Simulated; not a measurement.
# Monolayer WS2 with one P in place of S in a 2 × 2 cell: simulated STM

Aim: relax monolayer WS2 with one P in place of S in a 2 × 2 cell, then simulate its STM images at several biases.

Computed with an electronic-structure code (DFT PBE+D3(BJ), scalar-relativistic, plane waves, PAW, unless a step's input says otherwise).

### 1 The structure to begin with

Symmetry: P-6m2, No. 187, hexagonal system. The conventional cell has a = 3.183 Å, b = 3.183 Å, c = 23.118 Å, α = 90.00°, β = 90.00°, γ = 120.00°. S (site symmetry 3m) has 3 W at 2.41 Å as nearest neighbours. W (site symmetry -6m2) is surrounded by 6 S at 2.41 Å.

As a file:

```cif
data_structure
_symmetry_space_group_name_H-M 'P-6m2'
_symmetry_Int_Tables_number 187
_cell_length_a 3.1832
_cell_length_b 3.1832
_cell_length_c 23.1182
_cell_angle_alpha 90.000
_cell_angle_beta 90.000
_cell_angle_gamma 120.000
_cell_volume 202.87
loop_
_atom_site_label
_atom_site_type_symbol
_atom_site_symmetry_multiplicity
_atom_site_Wyckoff_symbol
_atom_site_fract_x
_atom_site_fract_y
_atom_site_fract_z
_atom_site_occupancy
S1 S 2 h 0.33333 0.66667 0.93256 1
W1 W 1 e 0.66667 0.33333 0.00000 1
```

Free-standing sheet.

### 2 Relaxing the sheet and its cell in the plane

input.yaml reads:

```yaml
crystal:
  lattice:
    - [3.18320856, 0.0, 0.0]
    - [-1.59160428, 2.75673948, 0.0]
    - [0.0, 0.0, 23.1181715324]
  atoms:
    - { symbol: S, position: [0.33333333, 0.66666666, 0.432560161] }
    - { symbol: W, position: [0.66666667, 0.33333334, 0.4999952042] }
    - { symbol: S, position: [0.33333333, 0.66666666, 0.567439839] }
basis:
  ecutwfc: 420.0
  fft_grid_basis: typed
kpoints:
  mp_grid: { grid: [12, 12, 1] }
hamiltonian:
  xc: pbe
  dispersion: d3bj
  pseudopotentials: { kind: paw }
scf:
  occupations: { method: gaussian, width: 0.05 }
output:
  forces: true
  eigenvalues: true
  stress: true
efield:
  axis: 3
  dipole_correction: true
  ramp_width: 0.04
relax:
  adjacent_minimum: "off"
  f_tol: 0.02
  max_steps: 60
  cell: { fix: [c, alpha, beta], stress_tol: 0.05 }
```

The run is started by

```sh
$ dft run input.yaml --threads 4 --pin off --max-ram 8847MiB --backend cpu --events-out ev --progress --plain --runs-dir out
```

Output:

```text
Warning: RAYON_NUM_THREADS=4 ignored (pool sized by the plan → 4); use --threads N
Engine: dft, aarch64-unknown-linux-gnu
Pseudopotentials: kind: paw
Pseudopotential: S, paw, valence charge 6, recommended cutoff 420 eV (normal), S.paw
Pseudopotential: W, paw, valence charge 14, recommended cutoff 420 eV (normal), W.paw
Functional definition: PBE
  parameter kappa = 0.804
  parameter beta = 0.06672455060314922
  exchange = pbe_x(kappa = kappa, mu = beta*pi^2/3)
  correlation = pbe_c(beta = beta)
Crystal: 3 atoms, lattice volume = 202.868 Å³
Basis set: ecut = 420 eV, 3989 PW (Γ), exchange–correlation on 48×48×320 points (8 copies of the dense FFT grid, shifted against one another)
Bands: 17, of which v1, the nominal top of the filled ones, is band 13 counted from 1 (12 counted from 0)
Symmetry: 6 space group operations
Space group: P3m1 (ITA 156), of the structure as read, at distance tolerance 5.9e-5 Å
k-points: 19 of 144 (time reversal used)
Non-local potential: S, projectors of the file, l = 0: 2, l = 1: 2, l = 2: 2
Non-local potential: W, projectors of the file, l = 0: 3, l = 1: 2, l = 2: 2, l = 3: 1
PAW form: soft (Blöchl's): semilocal exchange-correlation on the pseudo side does not see the compensation charge
PAW one-centre angular grid: S, 110 points (default); XC on 64 Gauss nodes
PAW one-centre angular grid: W, 590 points (default); XC on 64 Gauss nodes
Initial density: superposition of atomic densities (neutral atoms: chi_scale 0, normalization atom), corrected by the library's trained network
Initial wavefunctions: pseudopotential atomic-orbital guess
Functional: x = pbe(κ = 0.804, μ = 0.2195149727645171), c = pbe(β = 0.06672455060314922)
SCF iter   1: F=—  HF=-12192.347739 eV  |F-HF|=—  |Δ(HF+E_count)|=         —  Δρ=2.94e-3  dr2=2.27e-2  ethr=1.77e-3  p=-0.000 e·Å  D=-1.18e-5 V/Å  ΔV_dip=0.00 eV  dr2_dipole=7.97e-8  V_vac-E_F(+/−)=5.15/5.15 eV  ⟨swp⟩=9.3  Hψ=2279  notcnv=0
efield: sawtooth ramp at fractional position 0.9800 (placed from the atoms, in the widest stretch of the axis that holds none; the zero of the levels goes with the place), width 0.0400; the density the first Hamiltonian is built on has a dipole p = -0.000 e·Å; the dipole correction subtracts the counter field D = -1.18e-5 V/Å, which shifts the + side's vacuum level by +0.00 eV against the − side's; the planar-averaged density in the ramp window peaks in size at 1.1e-5 e/Å³
preconditioner: auto → none  [insulator: Δε(μ)=1.737 eV  Ē_g=8.719 eV  σ=0.050 eV  W_gap=1.00  n_scr=14 (ndim 8)  ℏωp=11.1 eV  f_vac=0.705  D(μ)=0.00/eV (n_scr^D=0)  ε∞_Penn≈2.6]
SCF iter   2: F=—  HF=-12192.359804 eV  |F-HF|=—  |Δ(HF+E_count)|=   1.21e-2  Δρ=3.15e-3  dr2=6.65e-2  ethr=8.74e-5  p=0.000 e·Å  D=1.77e-4 V/Å  ΔV_dip=-0.00 eV  dr2_dipole=1.83e-6  V_vac-E_F(+/−)=4.70/4.71 eV  ⟨swp⟩=3.8  Hψ=941  notcnv=0
SCF iter   3: F=—  HF=-12192.350466 eV  |F-HF|=—  |Δ(HF+E_count)|=   9.34e-3  Δρ=1.11e-3  dr2=1.69e-3  ethr=8.74e-5  p=-0.000 e·Å  D=-1.73e-4 V/Å  ΔV_dip=0.00 eV  dr2_dipole=1.80e-6  V_vac-E_F(+/−)=4.94/4.93 eV  ⟨swp⟩=2.6  Hψ=544  notcnv=0
SCF iter   4: F=—  HF=-12192.352337 eV  |F-HF|=—  |Δ(HF+E_count)|=   1.87e-3  Δρ=2.27e-4  dr2=4.90e-4  ethr=6.51e-6  p=0.002 e·Å  D=1.35e-3 V/Å  ΔV_dip=-0.03 eV  dr2_dipole=1.07e-4  V_vac-E_F(+/−)=4.83/4.86 eV  ⟨swp⟩=2.0  Hψ=464  notcnv=0
SCF iter   5: F=—  HF=-12192.352399 eV  |F-HF|=—  |Δ(HF+E_count)|=   6.29e-5  Δρ=1.99e-4  dr2=6.55e-4  ethr=1.89e-6  p=-0.002 e·Å  D=-1.56e-3 V/Å  ΔV_dip=0.04 eV  dr2_dipole=1.46e-4  V_vac-E_F(+/−)=4.86/4.82 eV  ⟨swp⟩=2.3  Hψ=458  notcnv=0
SCF iter   6: F=—  HF=-12192.352348 eV  |F-HF|=—  |Δ(HF+E_count)|=   5.18e-5  Δρ=6.07e-5  dr2=5.09e-5  ethr=1.89e-6  p=-0.000 e·Å  D=-4.10e-4 V/Å  ΔV_dip=0.01 eV  dr2_dipole=1.12e-5  V_vac-E_F(+/−)=4.84/4.83 eV  ⟨swp⟩=1.9  Hψ=354  notcnv=0
SCF iter   7: F=—  HF=-12192.352305 eV  |F-HF|=—  |Δ(HF+E_count)|=   4.24e-5  Δρ=9.88e-6  dr2=2.14e-7  ethr=1.96e-7  p=-0.000 e·Å  D=-1.48e-5 V/Å  ΔV_dip=0.00 eV  dr2_dipole=2.06e-8  V_vac-E_F(+/−)=4.84/4.84 eV  ⟨swp⟩=2.1  Hψ=433  notcnv=0
SCF iter   8: F=-12192.352305 eV  HF=-12192.352305 eV  |F-HF|=1.93e-8  |Δ(HF+E_count)|=   8.32e-8  Δρ=4.64e-6  dr2=4.69e-8  ethr=3.85e-10  p=0.000 e·Å  D=1.04e-5 V/Å  ΔV_dip=-0.00 eV  dr2_dipole=2.30e-9  V_vac-E_F(+/−)=4.84/4.84 eV  ⟨swp⟩=9.6  Hψ=1908  notcnv=0
SCF 1 converged in 8 iterations: F = -12192.352305 eV  dr2 = 4.69e-8
relax step   1: F+E_penalty+E_count = -12192.35230546 eV  Δ(F+E_penalty+E_count) = +0.000e0 eV  max|allowed force component| = 1.726e-1 eV/Å  Δτ_max = 0.0000 Å  P = -0.145 GPa  Ω = 202.868 Å³  fix = [c, alpha, beta]  reactions: c +0.418 GPa  (8 SCF iters, dr2 threshold 1.00e-7 eV, accepted)
Crystal: 3 atoms, lattice volume = 197.185 Å³
Basis set: ecut = 420 eV, 3809 PW (Γ), exchange–correlation on 48×48×320 points (8 copies of the dense FFT grid, shifted against one another)
Initial density: handed on by an earlier stage of this run
Initial wavefunctions: those handed on with the density
iter 1 solved again at ethr=2.15e-5 eV; its pass at ethr=3.10e-3 eV (dr2=5.58e-3 eV) is discarded
SCF iter   1: F=—  HF=-12192.353609 eV  |F-HF|=—  |Δ(HF+E_count)|=         —  Δρ=1.49e-3  dr2=6.16e-3  ethr=2.15e-5  p=0.000 e·Å  D=1.04e-5 V/Å  ΔV_dip=-0.00 eV  dr2_dipole=1.40e-8  V_vac-E_F(+/−)=4.81/4.81 eV  ⟨swp⟩=2.8  Hψ=2662  notcnv=0
efield: sawtooth ramp at fractional position 0.9800 (handed on by an earlier solve), width 0.0400; the density the first Hamiltonian is built on has a dipole p = 0.000 e·Å; the dipole correction subtracts the counter field D = 1.04e-5 V/Å, which shifts the + side's vacuum level by -0.00 eV against the − side's; the planar-averaged density in the ramp window peaks in size at 1.5e-6 e/Å³
preconditioner: auto → none  [insulator: Δε(μ)=1.930 eV  Ē_g=8.779 eV  σ=0.050 eV  W_gap=1.00  n_scr=14 (ndim 8)  ℏωp=11.2 eV  f_vac=0.701  D(μ)=0.00/eV (n_scr^D=0)  ε∞_Penn≈2.6]
SCF iter   2: F=—  HF=-12192.353325 eV  |F-HF|=—  |Δ(HF+E_count)|=   2.83e-4  Δρ=1.19e-3  dr2=8.26e-3  ethr=2.15e-5  p=-0.000 e·Å  D=-6.96e-5 V/Å  ΔV_dip=0.00 eV  dr2_dipole=3.48e-7  V_vac-E_F(+/−)=4.64/4.63 eV  ⟨swp⟩=2.0  Hψ=508  notcnv=0
SCF iter   3: F=—  HF=-12192.352507 eV  |F-HF|=—  |Δ(HF+E_count)|=   8.18e-4  Δρ=7.13e-4  dr2=2.63e-3  ethr=2.15e-5  p=0.000 e·Å  D=1.27e-4 V/Å  ΔV_dip=-0.00 eV  dr2_dipole=9.97e-7  V_vac-E_F(+/−)=4.73/4.74 eV  ⟨swp⟩=2.0  Hψ=520  notcnv=0
SCF iter   4: F=—  HF=-12192.352148 eV  |F-HF|=—  |Δ(HF+E_count)|=   3.59e-4  Δρ=3.25e-4  dr2=3.31e-4  ethr=1.01e-5  p=-0.000 e·Å  D=-1.99e-4 V/Å  ΔV_dip=0.00 eV  dr2_dipole=2.37e-6  V_vac-E_F(+/−)=4.71/4.71 eV  ⟨swp⟩=1.3  Hψ=344  notcnv=0
SCF iter   5: F=—  HF=-12192.352173 eV  |F-HF|=—  |Δ(HF+E_count)|=   2.49e-5  Δρ=1.92e-4  dr2=6.80e-4  ethr=1.27e-6  p=0.002 e·Å  D=1.54e-3 V/Å  ΔV_dip=-0.04 eV  dr2_dipole=1.53e-4  V_vac-E_F(+/−)=4.67/4.71 eV  ⟨swp⟩=2.1  Hψ=490  notcnv=0  recentre
SCF iter   6: F=—  HF=-12192.352101 eV  |F-HF|=—  |Δ(HF+E_count)|=   7.17e-5  Δρ=6.74e-5  dr2=8.39e-6  ethr=1.27e-6  p=-0.000 e·Å  D=-8.44e-5 V/Å  ΔV_dip=0.00 eV  dr2_dipole=3.50e-7  V_vac-E_F(+/−)=4.69/4.69 eV  ⟨swp⟩=2.0  Hψ=379  notcnv=0
SCF iter   7: F=—  HF=-12192.352117 eV  |F-HF|=—  |Δ(HF+E_count)|=   1.64e-5  Δρ=1.55e-5  dr2=3.51e-7  ethr=3.23e-8  p=-0.000 e·Å  D=-1.22e-5 V/Å  ΔV_dip=0.00 eV  dr2_dipole=6.69e-9  V_vac-E_F(+/−)=4.69/4.69 eV  ⟨swp⟩=2.4  Hψ=520  notcnv=0
SCF iter   8: F=-12192.352117 eV  HF=-12192.352117 eV  |F-HF|=3.70e-9  |Δ(HF+E_count)|=   6.32e-9  Δρ=3.66e-6  dr2=1.59e-8  ethr=1.15e-9  p=-0.000 e·Å  D=-5.39e-6 V/Å  ΔV_dip=0.00 eV  dr2_dipole=1.63e-10  V_vac-E_F(+/−)=4.69/4.69 eV  ⟨swp⟩=8.6  Hψ=1805  notcnv=0
SCF 2 converged in 8 iterations: F = -12192.352117 eV  dr2 = 1.59e-8
relax step   2: F+E_penalty+E_count = -12192.35211732 eV  Δ(F+E_penalty+E_count) = +1.881e-4 eV  max|allowed force component| = 2.417e-1 eV/Å  Δτ_max = 0.0369 Å  P = +0.003 GPa  Ω = 197.185 Å³  energy of the carried Pulay correction = +2.663e-4 eV  fix = [c, alpha, beta]  (8 SCF iters, dr2 threshold 3.00e-7 eV, rejected (line search))
Crystal: 3 atoms, lattice volume = 200.087 Å³
Basis set: ecut = 420 eV, 3845 PW (Γ), exchange–correlation on 48×48×320 points (8 copies of the dense FFT grid, shifted against one another)
iter 1 solved again at ethr=6.65e-6 eV; its pass at ethr=3.10e-3 eV (dr2=1.73e-3 eV) is discarded
SCF iter   1: F=—  HF=-12192.359761 eV  |F-HF|=—  |Δ(HF+E_count)|=         —  Δρ=8.27e-4  dr2=1.62e-3  ethr=6.65e-6  p=-0.000 e·Å  D=-5.39e-6 V/Å  ΔV_dip=0.00 eV  dr2_dipole=9.36e-10  V_vac-E_F(+/−)=4.67/4.67 eV  ⟨swp⟩=2.4  Hψ=2590  notcnv=0
efield: sawtooth ramp at fractional position 0.9800 (handed on by an earlier solve), width 0.0400; the density the first Hamiltonian is built on has a dipole p = -0.000 e·Å; the dipole correction subtracts the counter field D = -5.39e-6 V/Å, which shifts the + side's vacuum level by +0.00 eV against the − side's; the planar-averaged density in the ramp window peaks in size at 1.4e-6 e/Å³
preconditioner: auto → none  [insulator: Δε(μ)=1.905 eV  Ē_g=8.765 eV  σ=0.050 eV  W_gap=1.00  n_scr=14 (ndim 8)  ℏωp=11.1 eV  f_vac=0.704  D(μ)=0.00/eV (n_scr^D=0)  ε∞_Penn≈2.6]
SCF iter   2: F=—  HF=-12192.359552 eV  |F-HF|=—  |Δ(HF+E_count)|=   2.10e-4  Δρ=5.29e-4  dr2=1.34e-3  ethr=6.21e-6  p=0.000 e·Å  D=1.52e-5 V/Å  ΔV_dip=-0.00 eV  dr2_dipole=1.75e-8  V_vac-E_F(+/−)=4.76/4.76 eV  ⟨swp⟩=2.0  Hψ=456  notcnv=0
SCF iter   3: F=—  HF=-12192.359518 eV  |F-HF|=—  |Δ(HF+E_count)|=   3.38e-5  Δρ=4.08e-4  dr2=1.04e-3  ethr=5.15e-6  p=-0.000 e·Å  D=-4.17e-5 V/Å  ΔV_dip=0.00 eV  dr2_dipole=1.01e-7  V_vac-E_F(+/−)=4.70/4.70 eV  ⟨swp⟩=2.0  Hψ=454  notcnv=0
SCF iter   4: F=—  HF=-12192.359359 eV  |F-HF|=—  |Δ(HF+E_count)|=   1.59e-4  Δρ=1.46e-4  dr2=4.74e-5  ethr=3.99e-6  p=0.000 e·Å  D=4.53e-5 V/Å  ΔV_dip=-0.00 eV  dr2_dipole=1.21e-7  V_vac-E_F(+/−)=4.72/4.72 eV  ⟨swp⟩=1.9  Hψ=387  notcnv=0
SCF iter   5: F=—  HF=-12192.359423 eV  |F-HF|=—  |Δ(HF+E_count)|=   6.46e-5  Δρ=5.23e-5  dr2=3.53e-5  ethr=1.82e-7  p=-0.000 e·Å  D=-3.54e-4 V/Å  ΔV_dip=0.01 eV  dr2_dipole=7.75e-6  V_vac-E_F(+/−)=4.74/4.73 eV  ⟨swp⟩=2.0  Hψ=483  notcnv=0
SCF iter   6: F=—  HF=-12192.359421 eV  |F-HF|=—  |Δ(HF+E_count)|=   2.79e-6  Δρ=2.56e-5  dr2=1.28e-6  ethr=1.36e-7  p=0.000 e·Å  D=5.46e-5 V/Å  ΔV_dip=-0.00 eV  dr2_dipole=1.44e-7  V_vac-E_F(+/−)=4.73/4.73 eV  ⟨swp⟩=2.0  Hψ=368  notcnv=0
SCF iter   7: F=—  HF=-12192.359362 eV  |F-HF|=—  |Δ(HF+E_count)|=   5.87e-5  Δρ=7.09e-6  dr2=1.12e-7  ethr=4.93e-9  p=0.000 e·Å  D=1.34e-5 V/Å  ΔV_dip=-0.00 eV  dr2_dipole=1.34e-8  V_vac-E_F(+/−)=4.73/4.73 eV  ⟨swp⟩=2.6  Hψ=493  notcnv=0
SCF iter   8: F=—  HF=-12192.359362 eV  |F-HF|=—  |Δ(HF+E_count)|=   1.70e-9  Δρ=1.63e-6  dr2=2.37e-9  ethr=4.32e-10  p=-0.000 e·Å  D=-4.04e-9 V/Å  ΔV_dip=0.00 eV  dr2_dipole=3.72e-11  V_vac-E_F(+/−)=4.73/4.73 eV  ⟨swp⟩=2.4  Hψ=482  notcnv=0
SCF iter   9: F=—  HF=-12192.359362 eV  |F-HF|=—  |Δ(HF+E_count)|=  5.84e-10  Δρ=4.85e-7  dr2=3.03e-10  ethr=9.13e-12  p=0.000 e·Å  D=2.58e-7 V/Å  ΔV_dip=-0.00 eV  dr2_dipole=7.71e-12  V_vac-E_F(+/−)=4.73/4.73 eV  ⟨swp⟩=2.5  Hψ=586  notcnv=0
SCF iter  10: F=-12192.359362 eV  HF=-12192.359362 eV  |F-HF|=1.64e-11  |Δ(HF+E_count)|=  1.15e-10  Δρ=8.69e-8  dr2=1.37e-11  ethr=1.00e-12  p=0.000 e·Å  D=6.96e-7 V/Å  ΔV_dip=-0.00 eV  dr2_dipole=2.02e-12  V_vac-E_F(+/−)=4.73/4.73 eV  ⟨swp⟩=7.8  Hψ=2308  notcnv=0
SCF 3 converged in 10 iterations: F = -12192.359362 eV  dr2 = 1.37e-11
relax step   3: F+E_penalty+E_count = -12192.35936201 eV  Δ(F+E_penalty+E_count) = -7.057e-3 eV  max|allowed force component| = 2.171e-3 eV/Å  Δτ_max = 0.0164 Å  P = -0.036 GPa  Ω = 200.087 Å³  energy of the carried Pulay correction = +1.294e-4 eV  fix = [c, alpha, beta]  reactions: c -0.008 GPa  (10 SCF iters, accepted)
Initial wavefunctions: pseudopotential atomic-orbital guess (no wavefunctions were taken with the density)
iter 1 solved again at ethr=2.24e-7 eV; its pass at ethr=3.10e-3 eV (dr2=5.82e-5 eV) is discarded
SCF iter   1: F=—  HF=-12192.359224 eV  |F-HF|=—  |Δ(HF+E_count)|=         —  Δρ=1.23e-5  dr2=4.38e-8  ethr=2.24e-7  p=0.000 e·Å  D=6.96e-7 V/Å  ΔV_dip=-0.00 eV  dr2_dipole=1.26e-11  V_vac-E_F(+/−)=4.73/4.73 eV  ⟨swp⟩=4.1  Hψ=3455  notcnv=0
efield: sawtooth ramp at fractional position 0.9800 (handed on by an earlier solve), width 0.0400; the density the first Hamiltonian is built on has a dipole p = 0.000 e·Å; the dipole correction subtracts the counter field D = 6.96e-7 V/Å, which shifts the + side's vacuum level by -0.00 eV against the − side's; the planar-averaged density in the ramp window peaks in size at 1.4e-6 e/Å³
eigensolver tolerance schedule: the retry pair's looser diagonalisation over-reported the residual by 1328.22 of it (diagonalisation noise at 0.11 of the residual, at the tolerance the schedule requests for it); recorded, not acted on — ethr = c·dr2/N_el stays at c = 1.0e-1
preconditioner: auto → none  [insulator: Δε(μ)=1.912 eV  Ē_g=8.768 eV  σ=0.050 eV  W_gap=1.00  n_scr=14 (ndim 8)  ℏωp=11.1 eV  f_vac=0.704  D(μ)=0.00/eV (n_scr^D=0)  ε∞_Penn≈2.6]
SCF iter   2: F=—  HF=-12192.359232 eV  |F-HF|=—  |Δ(HF+E_count)|=   7.47e-6  Δρ=6.00e-6  dr2=1.07e-8  ethr=1.68e-10  p=-0.000 e·Å  D=-1.69e-6 V/Å  ΔV_dip=0.00 eV  dr2_dipole=2.47e-10  V_vac-E_F(+/−)=4.73/4.73 eV  ⟨swp⟩=4.2  Hψ=873  notcnv=0
SCF iter   3: F=—  HF=-12192.359232 eV  |F-HF|=—  |Δ(HF+E_count)|=   2.19e-8  Δρ=2.54e-6  dr2=1.36e-7  ethr=4.10e-11  p=0.000 e·Å  D=2.27e-5 V/Å  ΔV_dip=-0.00 eV  dr2_dipole=3.02e-8  V_vac-E_F(+/−)=4.73/4.73 eV  ⟨swp⟩=2.7  Hψ=585  notcnv=0  recentre
SCF iter   4: F=—  HF=-12192.359232 eV  |F-HF|=—  |Δ(HF+E_count)|=   1.56e-8  Δρ=7.91e-7  dr2=1.89e-9  ethr=4.10e-11  p=-0.000 e·Å  D=-2.05e-6 V/Å  ΔV_dip=0.00 eV  dr2_dipole=3.60e-10  V_vac-E_F(+/−)=4.73/4.73 eV  ⟨swp⟩=3.1  Hψ=538  notcnv=0
SCF iter   5: F=—  HF=-12192.359232 eV  |F-HF|=—  |Δ(HF+E_count)|=  5.46e-11  Δρ=4.34e-7  dr2=5.83e-10  ethr=7.27e-12  p=0.000 e·Å  D=6.65e-7 V/Å  ΔV_dip=-0.00 eV  dr2_dipole=5.11e-12  V_vac-E_F(+/−)=4.73/4.73 eV  ⟨swp⟩=2.1  Hψ=401  notcnv=0
SCF iter   6: F=-12192.359232 eV  HF=-12192.359232 eV  |F-HF|=4.37e-11  |Δ(HF+E_count)|=  3.09e-11  Δρ=2.18e-7  dr2=2.74e-11  ethr=1.00e-12  p=0.000 e·Å  D=3.33e-7 V/Å  ΔV_dip=-0.00 eV  dr2_dipole=2.05e-13  V_vac-E_F(+/−)=4.73/4.73 eV  ⟨swp⟩=8.5  Hψ=2278  notcnv=0
SCF 4 converged in 6 iterations: F = -12192.359232 eV  dr2 = 2.74e-11
relax step   4: F+E_penalty+E_count = -12192.35923182 eV  Δ(F+E_penalty+E_count) = +1.302e-4 eV  max|allowed force component| = 2.113e-3 eV/Å  Δτ_max = 0.0000 Å  P = -0.036 GPa  Ω = 200.087 Å³  fix = [c, alpha, beta]  reactions: c -0.008 GPa  stress off target by 4.99e-2 GPa on what of the cell is left free  SCF on the basis re-selected at this cell (its energy is not comparable with the rows above)  (6 SCF iters)
basis re-selected at this cell: Δ(F+E_penalty+E_count) = +1.302e-4 eV, ΔP = -0.000 GPa vs the last step (what re-selecting the basis moved, of the pressure what is left beyond the Pulay correction that the steps carried, after the strain that the cell walked since its last selection, with what the two solves' SCF thresholds leave and, on support functions, any second-order correction that the steps lacked; it is no measure of the basis error at this ecutwfc). This SCF's stress stands 4.99e-2 GPa from its target on what of the cell is left free (relax.cell.stress_tol is 5.00e-2 GPa) and its largest allowed force component is 2.11e-3 eV/Å (relax.f_tol is 2.00e-2 eV/Å): within both
SCF converged after 6 iterations
Free energy (F): -12192.359232 eV
Harris-Foulkes:  -12192.359232 eV  (|F-HF|=4.37e-11)
Internal energy: -12192.359232 eV  (E = F + TS)
E sigma→0 (E₀):  -12192.359232 eV
Fermi energy:    -0.268691 eV
Dipole field:    D = 0.000001 V/Å  (p = 0.000001 e·Å, saw-weighted, corrected)
Work function:   Φ+ = 4.7333 eV   Φ− = 4.7333 eV
Levels:          The Fermi level and band energies are counted from a zero that moves with the ramp; work functions are not
--- Per-component energies (eV) ---
  E_band       = -506.039987
  E_kinetic    = 666.227691
  E_local      = -19465.667904  (includes V_loc(G=0)·N_el)
  E_nonlocal   = 57.287983
  E_hartree    = 9393.061020
  E_xc         = -462.092925
  E_vxc        = -414.922128  (∫ρ·V_xc dr)
  E_paw        = -9763.124052  (= ΣΔE_a)
  E_vpaw       = -135.087784  (= ΣTr[D̂ρ^β])
  E_aug_tail   = -0.000063  (compensation charges beyond the density's cutoff)
  E_efield     = 0.000000  (sawtooth field / dipole correction)
  E_vefield    = 0.000000  (∫n·V_field dr)
  E_ewald      = 7382.878366
  E_disp       = -0.929347  (pairwise vdW)
  E_smearing   = -0.000000  (= −TS)
  E_closure    = 0.000000  (closes the sum)
  Σ components = -12192.359232   (vs F -12192.359232, Δ=0.00e0)
--- Forces (eV/Å), atoms counted from 1 ---
  atom   1  S      0.00000000     0.00000000     0.00183625
  atom   2  W      0.00000000    -0.00000000     0.00027705
  atom   3  S      0.00000000     0.00000000    -0.00211346
  max |Σ_I F_I| component: 1.66e-7 eV/Å
--- Stress (GPa, compression-positive) ---
       -0.049926       0.000000      -0.000000
        0.000000      -0.049926      -0.000000
       -0.000000      -0.000000      -0.007616
  P = ⅓ Tr σ = -0.0358 GPa (-0.358 kbar)
--- Band table (eV; the first three rows and the last of 19) ---
  k-point 0: bands = ["-75.1563", "-39.4496", "-39.2740", "-39.2740", "-16.0481", "-14.4144", "-7.6378", "-4.0422", "-4.0422", "-3.4105", "-2.7958", "-2.7958", "-1.3494", "1.7108", "1.7108", "1.8445", "1.8445"]
  k-point 1: bands = ["-75.1551", "-39.4452", "-39.2985", "-39.2797", "-15.9310", "-14.3707", "-7.4971", "-4.3457", "-3.9270", "-3.7834", "-2.9801", "-2.6307", "-1.3992", "1.5490", "1.6085", "1.7406", "1.9268"]
  k-point 2: bands = ["-75.1517", "-39.4331", "-39.3649", "-39.2952", "-15.5971", "-14.2464", "-7.1187", "-5.0474", "-4.4257", "-3.6102", "-3.4091", "-2.6451", "-1.6430", "1.1200", "1.5176", "1.6201", "2.4197"]
  k-point 18: bands = ["-75.1355", "-39.5399", "-39.5052", "-39.3749", "-13.5369", "-13.4624", "-7.0426", "-6.6199", "-5.7476", "-5.1187", "-4.5078", "-3.6483", "-1.2245", "0.6871", "2.0728", "2.8435", "4.4051"]
--- Relaxed structure (3 steps of the walk, 2 accepted, 1 SCFs on fresh bases) ---
  F+E_penalty+E_count = -12192.35923182 eV   max|allowed force component| = 2.113e-3 eV/Å   (the final SCF, on the basis selected at the relaxed cell)
  cell:  # Å, volume = 200.0869 Å³
    - [3.1613117131552877, -8.103461497518527e-19, -1.5984834982954297e-81]
    - [-1.5806558565776438, 2.7377762528737835, -6.448770038089902e-81]
    - [-1.1609046343880841e-80, -6.078223242614095e-80, 23.1181715324]
  atoms:
    - { symbol: S, position: [0.3333333333333334, 0.6666666666666669, 0.4318496516318992] }
    - { symbol: W, position: [0.6666666666666667, 0.33333333333333337, 0.49999815667764513] }
    - { symbol: S, position: [0.3333333333333334, 0.6666666666666669, 0.5681473958904559] }
```

It took 14 s on 4 threads of Arm Neoverse N1, shared host; peak memory 0.48 GiB.

Step by step:

| step | E - E(step 1) (eV/cell) | largest force component (eV/Å) |
| --- | --- | --- |
| 1 | 0.0000 | 0.1726 |
| 2 | 0.0002 | 0.2417 |
| 3 | -0.0071 | 0.0022 |
| 4 | -0.0069 | 0.0021 |

Step 1 is the start. Step 4 repeats the geometry before it on a plane-wave basis chosen anew for that cell, so its energy need not be comparable with the rows above. Step 2 was tried and not accepted.

|  | before | after | change |
| --- | --- | --- | --- |
| a (Å) | 3.183 | 3.161 | -0.7 % |
| b (Å) | 3.183 | 3.161 | -0.7 % |
| γ (°) | 120.00 | 120.00 | +0.0 % |
| thickness between outer atoms (Å) | 3.118 | 3.151 | +1.1 % |

The cell repeats along c, and a dipole correction in the vacuum removes the field between the copies.

Read from this run: gap on the mesh 1.91 eV.

### 3 The cell for the images

P in place of S before relaxation. Layers, bottom to top:

```tsv
plane	atoms per cell	height over the lowest (Å)
1	S4	0.00
2	W4	1.58
3	PS3	3.15
```

(Part 1 of 3 ends here.)
